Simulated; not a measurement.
# YTe: S on the Te sites

A solid solution between YTe and its S analogue is modelled by ordered cells of 6 atoms. Wanted: mixing energy, departure from Vegard's rule, gap.

Computed with an electronic-structure code (DFT PBEsol, scalar-relativistic, plane waves, PAW, unless a step's input says otherwise).

### Step 1. The starting structure

Symmetry: Fm-3m, No. 225, cubic system. The conventional cell has a = 6.095 Å, b = 6.095 Å, c = 6.095 Å, α = 90.00°, β = 90.00°, γ = 90.00°. Y (site symmetry m-3m) has 6 Te at 3.05 Å as nearest neighbours. Te (site symmetry m-3m) is surrounded by 6 Y at 3.05 Å.

Coordinates:

```xyz
2
Lattice="0.0000 3.0475 3.0475 3.0475 0.0000 3.0475 3.0475 3.0475 0.0000" Properties=species:S:1:pos:R:3 pbc="T T T"
Y     0.0000    0.0000    0.0000
Te    3.0475    3.0475    3.0475
```

Source of the structure: the Crystallography Open Database.

### Step 2. Probe: one point at the start

The input, input.yaml:

```yaml
crystal:
  lattice:
    - [0.0, 3.0475, 3.0475]
    - [3.0475, 0.0, 3.0475]
    - [3.0475, 3.0475, 0.0]
  atoms:
    - { symbol: "Y", position: [0.0, 0.0, 0.0] }
    - { symbol: Te, position: [0.5, 0.5, 0.5] }
basis:
  ecutwfc: 420
kpoints:
  mp_grid: { grid: [6, 6, 6] }
hamiltonian:
  xc: pbesol
scf:
  occupations: { method: gaussian, width: 0.1 }
output:
  forces: true
  stress: true
  eigenvalues: true
```

Started as:

```sh
dft run input.yaml --threads 1 --pin off --max-ram 2560MiB --backend cpu --events-out ev --progress --plain --runs-dir out
```

Log (excerpt; [...] marks lines left out):

```text
Warning: RAYON_NUM_THREADS=1 ignored (pool sized by the plan → 1); use --threads N
[...]
Pseudopotentials: kind: paw
Pseudopotential: Y, paw, valence charge 11, recommended cutoff 420 eV (normal), Y.paw
Pseudopotential: Te, paw, valence charge 16, recommended cutoff 420 eV (normal), Te.paw
Functional definition: PBEsol
[...]
Crystal: 2 atoms, lattice volume = 56.606 Å³
Basis set: ecut = 420 eV, 1067 PW (Γ), exchange–correlation on 60×60×60 points (8 copies of the dense FFT grid, shifted against one another)
Bands: 18, of which v1, the nominal top of the filled ones, is band 14 counted from 1 (13 counted from 0)
Symmetry: 48 space group operations
Space group: Fm-3m (ITA 225), of the structure as read, at distance tolerance 3.8e-5 Å
[...]
SCF converged after 7 iterations
Free energy (F): -10699.348953 eV
[...]
E sigma→0 (E₀):  -10699.346773 eV
Entropy (-TS):   -0.004361 eV (-2.181 meV/atom)
Fermi energy:    12.230420 eV
[...]
--- Forces (eV/Å), atoms counted from 1 ---
  atom   1  Y     -0.00000000     0.00000000     0.00000000
  atom   2  Te     0.00000000    -0.00000000    -0.00000000
[...]
--- Stress (GPa, compression-positive) ---
       -0.470544       0.000000       0.000000
        0.000000      -0.470544      -0.000000
        0.000000      -0.000000      -0.470544
  P = ⅓ Tr σ = -0.4705 GPa (-4.705 kbar)
--- Band table (eV; the first three rows and the last of 16) ---
  k-point 0: bands = ["-31.4746", "-25.5919", "-25.5919", "-25.5636", "-25.5636", "-25.5636", "-11.4966", "-11.4966", "-11.4966", "-1.0699", "10.0086", "10.0086", "10.0086", "11.9224", "11.9224", "11.9224", "12.5381", "12.5381"]
[...]
```

Wall time 0.55 s (1 thread of AMD EPYC 9R45 (Zen 5), shared host); peak memory 0.37 GiB.

Read-out: pressure -0.5 GPa, largest force 0.00 eV/Å, gap on this mesh none (metal). The gap decides the next run's mesh: 12×12×12 points.

### Step 3. The relaxation

Edit input.yaml of step 2 so:

```diff
@@ -11,3 +11,3 @@
 kpoints:
-  mp_grid: { grid: [6, 6, 6] }
+  mp_grid: { grid: [12, 12, 12] }
 hamiltonian:
@@ -20 +20,10 @@
   eigenvalues: true
+  write_density: true
+  write_potential: true
+  elf: true
+  volumetric_format: npy
+relax:
+  adjacent_minimum: "off"
+  f_tol: 0.005
+  max_steps: 80
+  cell: { stress_tol: 0.05 }
```

Started as:

```sh
dft run input.yaml --threads 1 --pin off --max-ram 2560MiB --backend cpu --events-out ev --progress --plain --runs-dir out
```

Log (excerpt; [...] marks lines left out):

```text
Warning: RAYON_NUM_THREADS=1 ignored (pool sized by the plan → 1); use --threads N
[...]
[... 4 set-up lines as earlier in the session ...]
[...]
Crystal: 2 atoms, lattice volume = 56.606 Å³
[...]
  F+E_penalty+E_count = -10699.34794938 eV   max|allowed force component| = 5.654e-30 eV/Å   (the final SCF, on the basis selected at the relaxed cell)
  cell:  # Å, volume = 56.1776 Å³
    - [-8.662327559863832e-34, 3.0397956719988417, 3.0397956719988417]
    - [3.0397956719988417, -5.604714132243821e-34, 3.0397956719988417]
    - [3.0397956719988417, 3.0397956719988417, 0.0]
  atoms:
    - { symbol: Y, position: [8.228781896440391e-38, -1.6457563785510502e-36, -1.4811807407084586e-36] }
    - { symbol: Te, position: [0.5, 0.5, 0.5] }
```

It took 6 s on 1 thread of AMD EPYC 9R45 (Zen 5), shared host; peak memory 0.45 GiB.

Relaxation path:

| step | E - E(step 1) (eV/cell) | largest force component (eV/Å) | pressure (GPa) | volume (Å³) |
| --- | --- | --- | --- | --- |
| 1 | 0.0000 | 0.0000 | -0.52 | 56.61 |
| 2 | -0.0002 | 0.0000 | 0.49 | 55.78 |
| 3 | -0.0008 | 0.0000 | -0.01 | 56.18 |
| 4 | -0.0007 | 0.0000 | -0.01 | 56.18 |

Step 1 is the start. Step 4 repeats the geometry before it on a plane-wave basis chosen anew for that cell, so its energy need not be comparable with the rows above.

Lengths and angles in the start's conventional setting:

|  | before | after | change |
| --- | --- | --- | --- |
| a (Å) | 6.095 | 6.080 | -0.3 % |
| b (Å) | 6.095 | 6.080 | -0.3 % |
| c (Å) | 6.095 | 6.080 | -0.3 % |
| volume (Å³/atom) | 28.30 | 28.09 | -0.8 % |
| shortest distance (Å) | 3.047 | 3.040 | -0.3 % |
| space group (0.01 Å) | Fm-3m | Fm-3m | same |

The run keeps the 48 symmetry operations of the start, so it could not have lowered the symmetry.

The maps below are laid out on this run's own conventional cell (a, b, c = 6.080, 6.080, 6.080 Å).

Density in a lattice plane of the grid's cell (edges 6.08 and 6.08 Å, at 0.000 of the third edge), which holds Y and Te.

Values in e/Å³, 12 rows by 12 columns:
```
 3.11  1.85  0.32  0.18  0.46  2.18  6.40  2.18  0.46  0.18  0.32  1.85
 0.57  0.32  0.12  0.11  0.22  0.46  0.62  0.46  0.22  0.11  0.12  0.32
 0.23  0.18  0.11  0.08  0.11  0.18  0.23  0.18  0.11  0.08  0.11  0.18
 0.62  0.46  0.22  0.11  0.12  0.32  0.57  0.32  0.12  0.11  0.22  0.46
 6.40  2.18  0.46  0.18  0.32  1.85  3.11  1.85  0.32  0.18  0.46  2.18
17.56  6.40  0.62  0.23  0.57  3.11  3.12  3.11  0.57  0.23  0.62  6.40
 6.40  2.18  0.46  0.18  0.32  1.85  3.11  1.85  0.32  0.18  0.46  2.18
 0.62  0.46  0.22  0.11  0.12  0.32  0.57  0.32  0.12  0.11  0.22  0.46
 0.23  0.18  0.11  0.08  0.11  0.18  0.23  0.18  0.11  0.08  0.11  0.18
 0.57  0.32  0.12  0.11  0.22  0.46  0.62  0.46  0.22  0.11  0.12  0.32
 3.11  1.85  0.32  0.18  0.46  2.18  6.40  2.18  0.46  0.18  0.32  1.85
 3.12  3.11  0.57  0.23  0.62  6.40 17.56  6.40  0.62  0.23  0.57  3.11
```
Columns run along the first of these edges and rows up along the second, over one cell in 12 and 12 even steps from the bottom left corner. Atoms in the plane (fractional): Y at (0.00, 0.00), Y at (0.50, 0.50), Te at (0.00, 0.50), Te at (0.50, 0.00).

ELF in the same plane.

Ten even steps from '0' (0.02) to '9' (0.84):
```
789941476520002567414998
999621377643234677312699
764101367766666776310146
111111246777777764211111
444332223344443332223334
777764211111111111246777
666776310146764101367766
234677312699999621377643
002567414998789941476520
401467414996369941476410
002567414998789941476520
234677312699999621377643
666776310146764101367766
777764211111111111246777
443332223334444332223344
111111246777777764211111
764101367766666776310146
999621377643234677312699
789941476520002567414998
369941476410401467414996
```
Columns run along the first of these edges and rows up along the second, over one cell in 24 and 20 even steps from the bottom left corner. Atoms in the plane (fractional): Y at (0.00, 0.00), Y at (0.50, 0.50), Te at (0.00, 0.50), Te at (0.50, 0.00).

Both are smooth fields of the valence electrons: close to the nuclei they are not physical.

The highest ELF values outside the cores: 0.67 beside Te, off the lines to its neighbours, 1.3 Å from Te.

### Step 4. Changing settings: chi_scale 0.1

The input, input.yaml:

```yaml
crystal:
  lattice:
    - [0.0, 3.039795672, 3.039795672]
    - [3.039795672, 0.0, 3.039795672]
    - [3.039795672, 3.039795672, 0.0]
  atoms:
    - { symbol: "Y", position: [0.0, 0.0, 0.0] }
    - { symbol: Te, position: [0.5, 0.5, 0.5] }
basis:
  ecutwfc: 420
kpoints:
  mp_grid: { grid: [12, 12, 12] }
hamiltonian:
  xc: pbesol
scf:
  occupations: { method: gaussian, width: 0.1 }
  initial_density: { chi_scale: 0.1 }
output:
  forces: true
  eigenvalues: true
  stress: true
```

Started as:

```sh
dft run input.yaml --threads 1 --pin off --max-ram 2560MiB --backend cpu --events-out ev --progress --plain --runs-dir out
```

Log (excerpt; [...] marks lines left out):

```text
Warning: RAYON_NUM_THREADS=1 ignored (pool sized by the plan → 1); use --threads N
[...]
[... 4 set-up lines as earlier in the session ...]
[...]
Crystal: 2 atoms, lattice volume = 56.178 Å³
[...]
Entropy (-TS):   -0.003157 eV (-1.578 meV/atom)
Fermi energy:    12.319286 eV
[...]
--- Forces (eV/Å), atoms counted from 1 ---
  atom   1  Y     -0.00000000     0.00000000     0.00000000
  atom   2  Te     0.00000000    -0.00000000     0.00000000
[...]
--- Stress (GPa, compression-positive) ---
       -0.006238       0.000000      -0.000000
        0.000000      -0.006238       0.000000
       -0.000000      -0.000000      -0.006238
  P = ⅓ Tr σ = -0.0062 GPa (-0.062 kbar)
--- Band table (eV; the first three rows and the last of 72) ---
[... band rows left out ...]
[...]
```

Wall time 1.9 s (1 thread of AMD EPYC 9R45 (Zen 5), shared host); peak memory 0.42 GiB.

```tsv
run	ending	energy change	pressure (GPa)	gap (eV)	force (eV/Å)	cycles	time
step 3	converged	0	0.0	0.00	0.00	-	6 s
variant	converged	0.0 meV/atom	0.0	0.00	0.00	7	1.9 s
```

With the changed start the energy agrees within 0.5 meV/atom.

### Step 5. Probe: one point at the start (YS, the other end member)

The input, input.yaml:

```yaml
crystal:
  lattice:
    - [0.0, 2.8255710256, 2.8255710256]
    - [2.8255710256, 0.0, 2.8255710256]
    - [2.8255710256, 2.8255710256, 0.0]
  atoms:
    - { symbol: "Y", position: [0.0, 0.0, 0.0] }
    - { symbol: S, position: [0.5, 0.5, 0.5] }
basis:
  ecutwfc: 420
kpoints:
  mp_grid: { grid: [6, 6, 6] }
hamiltonian:
  xc: pbesol
scf:
  occupations: { method: gaussian, width: 0.1 }
output:
  forces: true
  stress: true
  eigenvalues: true
```

Started as:

```sh
dft run input.yaml --threads 1 --pin off --max-ram 2560MiB --backend cpu --events-out ev --progress --plain --runs-dir out
```

Log (excerpt; [...] marks lines left out):

```text
[...]
SCF converged after 6 iterations
Free energy (F): -4684.157386 eV
[...]
E sigma→0 (E₀):  -4684.156545 eV
Entropy (-TS):   -0.001683 eV (-0.842 meV/atom)
Fermi energy:    11.279851 eV
[...]
--- Forces (eV/Å), atoms counted from 1 ---
  atom   1  Y     -0.00000000    -0.00000000    -0.00000000
  atom   2  S      0.00000000    -0.00000000    -0.00000000
[...]
--- Stress (GPa, compression-positive) ---
       -8.607124      -0.000000       0.000000
       -0.000000      -8.607124      -0.000000
        0.000000       0.000000      -8.607124
  P = ⅓ Tr σ = -8.6071 GPa (-86.071 kbar)
--- Band table (eV; the first three rows and the last of 16) ---
  k-point 0: bands = ["-32.3606", "-12.3133", "-12.3133", "-12.3133", "-3.6025", "7.7914", "7.7914", "7.7914", "11.0597", "11.0597", "11.0597", "11.8114", "11.8114"]
[...]
```

It took 0.48 s on 1 thread of AMD EPYC 9R45 (Zen 5), shared host; peak memory 0.35 GiB.

The probe gives pressure -8.6 GPa, largest force 0.00 eV/Å, gap on this mesh none (metal). Stress or forces are large, so a loose relaxation on a coarse mesh comes first.

### Step 6. Rough relaxation on the coarse mesh (YS, the other end member)

Edit input.yaml of step 5 so:

```diff
@@ -20 +20,6 @@
   eigenvalues: true
+relax:
+  adjacent_minimum: "off"
+  f_tol: 0.05
+  max_steps: 60
+  cell: { stress_tol: 0.5 }
```

Started as:

```sh
dft run input.yaml --threads 1 --pin off --max-ram 2560MiB --backend cpu --events-out ev --progress --plain --runs-dir out
```

Log:

```text
Warning: RAYON_NUM_THREADS=1 ignored (pool sized by the plan → 1); use --threads N
Engine: dft, x86_64-unknown-linux-gnu
[... 2 set-up lines as earlier in the session ...]
Pseudopotential: S, paw, valence charge 6, recommended cutoff 420 eV (normal), S.paw
[... 1 set-up line as earlier in the session ...]
  exchange = pbesol_x
  correlation = pbesol_c
Crystal: 2 atoms, lattice volume = 45.118 Å³
Basis set: ecut = 420 eV, 893 PW (Γ), exchange–correlation on 54×54×54 points (8 copies of the dense FFT grid, shifted against one another)
Bands: 13, of which v1, the nominal top of the filled ones, is band 9 counted from 1 (8 counted from 0)
[... 1 set-up line as earlier in the session ...]
Space group: Fm-3m (ITA 225), of the structure as read, at distance tolerance 3.6e-5 Å
k-points: 16 of 216
Non-local potential: Y, projectors of the file, l = 0: 3, l = 1: 2, l = 2: 2, l = 3: 1
Non-local potential: S, projectors of the file, l = 0: 2, l = 1: 2, l = 2: 2
PAW form: soft (Blöchl's): semilocal exchange-correlation on the pseudo side does not see the compensation charge
PAW frozen core: Y, regenerated for the run's functional, and the local potential with it (the file was generated under x = pbe(κ = 0.804, μ = 0.2195149727645171), c = pbe(β = 0.06672455060314922))
PAW frozen core: S, regenerated for the run's functional, and the local potential with it (the file was generated under x = pbe(κ = 0.804, μ = 0.2195149727645171), c = pbe(β = 0.06672455060314922))
PAW one-centre angular grid: Y, 590 points (default); XC on 64 Gauss nodes
PAW one-centre angular grid: S, 110 points (default); XC on 64 Gauss nodes
Initial density: superposition of atomic densities (neutral atoms: chi_scale 0, normalization atom), corrected by the library's trained network
Initial wavefunctions: pseudopotential atomic-orbital guess
Functional: x = pbesol(κ = 0.804, μ = 0.12345679012345678), c = pbesol(β = 0.046)
SCF iter   1: F=—  HF=-4684.163221 eV  |F-HF|=—  |Δ(HF+E_count)|=         —  Δρ=3.53e-3  dr2=8.67e-3  ethr=1.77e-3  ⟨swp⟩=5.8  Hψ=1136  notcnv=0
preconditioner: auto → none  [insulator: Δε(μ)=0.295 eV  Ē_g=8.835 eV  σ=0.100 eV  W_gap=0.75  n_scr=14 (ndim 8)  ℏωp=16.6 eV  f_vac=0.000  D(μ)=0.34/eV (n_scr^D=0)  ε∞_Penn≈4.5]
SCF iter   2: F=—  HF=-4684.157361 eV  |F-HF|=—  |Δ(HF+E_count)|=   5.86e-3  Δρ=1.11e-3  dr2=3.41e-4  ethr=5.10e-5  ⟨swp⟩=2.1  Hψ=393  notcnv=0
SCF iter   3: F=—  HF=-4684.157350 eV  |F-HF|=—  |Δ(HF+E_count)|=   1.12e-5  Δρ=4.93e-4  dr2=6.05e-5  ethr=2.00e-6  ⟨swp⟩=2.9  Hψ=348  notcnv=0
SCF iter   4: F=—  HF=-4684.157386 eV  |F-HF|=—  |Δ(HF+E_count)|=   3.59e-5  Δρ=1.07e-4  dr2=3.32e-6  ethr=3.56e-7  ⟨swp⟩=2.2  Hψ=260  notcnv=0
SCF iter   5: F=—  HF=-4684.157387 eV  |F-HF|=—  |Δ(HF+E_count)|=   5.32e-7  Δρ=2.19e-5  dr2=3.97e-7  ethr=1.95e-8  ⟨swp⟩=2.0  Hψ=279  notcnv=0
SCF iter   6: F=-4684.157386 eV  HF=-4684.157386 eV  |F-HF|=1.77e-9  |Δ(HF+E_count)|=   9.62e-8  Δρ=3.13e-6  dr2=3.86e-9  ethr=5.88e-10  ⟨swp⟩=5.5  Hψ=784  notcnv=0
the search or the solves at the SCF's close seem to have found levels that the self-consistency loop had missed (the run counts 1). By its estimate they hold under 1e-12 electrons; where the run keeps them, the occupations were computed again with them
SCF 1 converged in 6 iterations: F = -4684.157386 eV  dr2 = 3.86e-9
relax step   1: F+E_penalty+E_count = -4684.15738647 eV  Δ(F+E_penalty+E_count) = +0.000e0 eV  max|allowed force component| = 4.766e-30 eV/Å  Δτ_max = 0.0000 Å  P = -8.607 GPa  Ω = 45.118 Å³  (6 SCF iters, dr2 threshold 1.00e-7 eV, accepted)
[... 12 lines left out ...]
relax step   2: F+E_penalty+E_count = -4684.26066455 eV  Δ(F+E_penalty+E_count) = -1.033e-1 eV  max|allowed force component| = 5.193e-30 eV/Å  Δτ_max = 0.0000 Å  P = +5.251 GPa  Ω = 38.836 Å³  energy of the carried Pulay correction = +1.568e-4 eV  (5 SCF iters, dr2 threshold 2.00e-7 eV, accepted)
[... 19 lines left out ...]
relax step   4: F+E_penalty+E_count = -4684.28921028 eV  Δ(F+E_penalty+E_count) = -9.402e-4 eV  max|allowed force component| = 1.906e-30 eV/Å  Δτ_max = 0.0000 Å  P = -0.037 GPa  Ω = 40.668 Å³  energy of the carried Pulay correction = +1.087e-4 eV  (4 SCF iters, dr2 threshold 2.00e-7 eV, accepted)
[... 9 lines left out ...]
relax step   5: F+E_penalty+E_count = -4684.28908381 eV  Δ(F+E_penalty+E_count) = +1.265e-4 eV  max|allowed force component| = 9.779e-31 eV/Å  Δτ_max = 0.0000 Å  P = -0.035 GPa  Ω = 40.668 Å³  stress off target by 3.51e-2 GPa  SCF on the basis re-selected at this cell (its energy is not comparable with the rows above)  (4 SCF iters)
[... 1 line left out ...]
SCF converged after 4 iterations
Free energy (F): -4684.289084 eV
Harris-Foulkes:  -4684.289084 eV  (|F-HF|=3.93e-10)
Internal energy: -4684.287396 eV  (E = F + TS)
E sigma→0 (E₀):  -4684.288240 eV
Entropy (-TS):   -0.001688 eV (-0.844 meV/atom)
Fermi energy:    12.616529 eV
--- Per-component energies (eV) ---
  E_band       = -73.987638
  E_kinetic    = 417.127077
  E_local      = -605.559216  (includes V_loc(G=0)·N_el)
  E_nonlocal   = 79.619916
  E_hartree    = 192.122821
  E_xc         = -270.966206
  E_vxc        = -289.767241  (∫ρ·V_xc dr)
  E_paw        = -3357.739026  (= ΣΔE_a)
  E_vpaw       = -59.653662  (= ΣTr[D̂ρ^β])
  E_aug_tail   = 0.000004  (compensation charges beyond the density's cutoff)
  E_ewald      = -1139.103486
  E_core_change = 0.210722  (= ΣΔE_core)
  E_smearing   = -0.001688  (= −TS)
  E_closure    = -0.000000  (closes the sum)
  Σ components = -4684.289084   (vs F -4684.289084, Δ=0.00e0)
--- Forces (eV/Å), atoms counted from 1 ---
  atom   1  Y      0.00000000    -0.00000000     0.00000000
  atom   2  S      0.00000000    -0.00000000    -0.00000000
  max |Σ_I F_I| component: 1.82e-30 eV/Å
--- Stress (GPa, compression-positive) ---
       -0.035121      -0.000000      -0.000000
       -0.000000      -0.035121      -0.000000
       -0.000000      -0.000000      -0.035121
  P = ⅓ Tr σ = -0.0351 GPa (-0.351 kbar)
--- Band table (eV; the first three rows and the last of 16) ---
  k-point 0: bands = ["-30.6604", "-10.6269", "-10.6269", "-10.6269", "-2.5997", "9.1499", "9.1499", "9.1499", "12.3128", "12.3128", "12.3128", "13.1707", "13.1707"]
  k-point 1: bands = ["-30.6523", "-10.7547", "-10.6357", "-10.6357", "-2.2833", "7.8482", "8.4591", "8.4591", "12.5691", "12.8489", "12.8489", "14.3847", "14.3847"]
  k-point 2: bands = ["-30.6360", "-10.9936", "-10.6531", "-10.6531", "-1.6047", "6.0931", "7.5726", "7.5726", "13.2859", "14.1933", "14.1933", "16.5955", "16.8290"]
  k-point 15: bands = ["-30.6177", "-10.9200", "-10.8155", "-10.7888", "-1.7404", "7.1172", "7.3448", "7.6443", "11.9048", "14.8862", "15.1788", "16.2061", "16.4610"]
--- Relaxed structure (4 steps of the walk, 4 accepted, 1 SCFs on fresh bases) ---
  F+E_penalty+E_count = -4684.28908381 eV   max|allowed force component| = 9.779e-31 eV/Å   (the final SCF, on the basis selected at the relaxed cell)
  cell:  # Å, volume = 40.6683 Å³
    - [-1.0318128399066604e-33, 2.7294522412598643, 2.7294522412598643]
    - [2.729452241259864, -5.0316798500313645e-34, 2.7294522412598643]
    - [2.729452241259864, 2.7294522412598643, 5.732293537007542e-35]
  atoms:
    - { symbol: Y, position: [2.8400305739716855e-36, -1.1360122295866517e-35, -2.2720244591727662e-35] }
    - { symbol: S, position: [0.5, 0.5, 0.5] }
```

Wall time 1.6 s (1 thread of AMD EPYC 9R45 (Zen 5), shared host); peak memory 0.37 GiB.

Relaxation path:

| step | E - E(step 1) (eV/cell) | largest force component (eV/Å) | pressure (GPa) | volume (Å³) |
| --- | --- | --- | --- | --- |
| 1 | 0.0000 | 0.0000 | -8.61 | 45.12 |
| 2 | -0.1033 | 0.0000 | 5.25 | 38.84 |
| 3 | -0.1309 | 0.0000 | -0.86 | 41.00 |
| 4 | -0.1318 | 0.0000 | -0.04 | 40.67 |
| 5 | -0.1317 | 0.0000 | -0.04 | 40.67 |

Step 1 is the start. Step 5 repeats the geometry before it on a plane-wave basis chosen anew for that cell, so its energy need not be comparable with the rows above.

Lengths and angles in the start's conventional setting:

|  | before | after | change |
| --- | --- | --- | --- |
| a (Å) | 5.651 | 5.459 | -3.4 % |
| b (Å) | 5.651 | 5.459 | -3.4 % |
| c (Å) | 5.651 | 5.459 | -3.4 % |
| volume (Å³/atom) | 22.56 | 20.33 | -9.9 % |
| shortest distance (Å) | 2.826 | 2.729 | -3.4 % |
| space group (0.01 Å) | Fm-3m | Fm-3m | same |

The run keeps the 48 symmetry operations of the start, so it could not have lowered the symmetry.

(Part 1 of 4 ends here.)
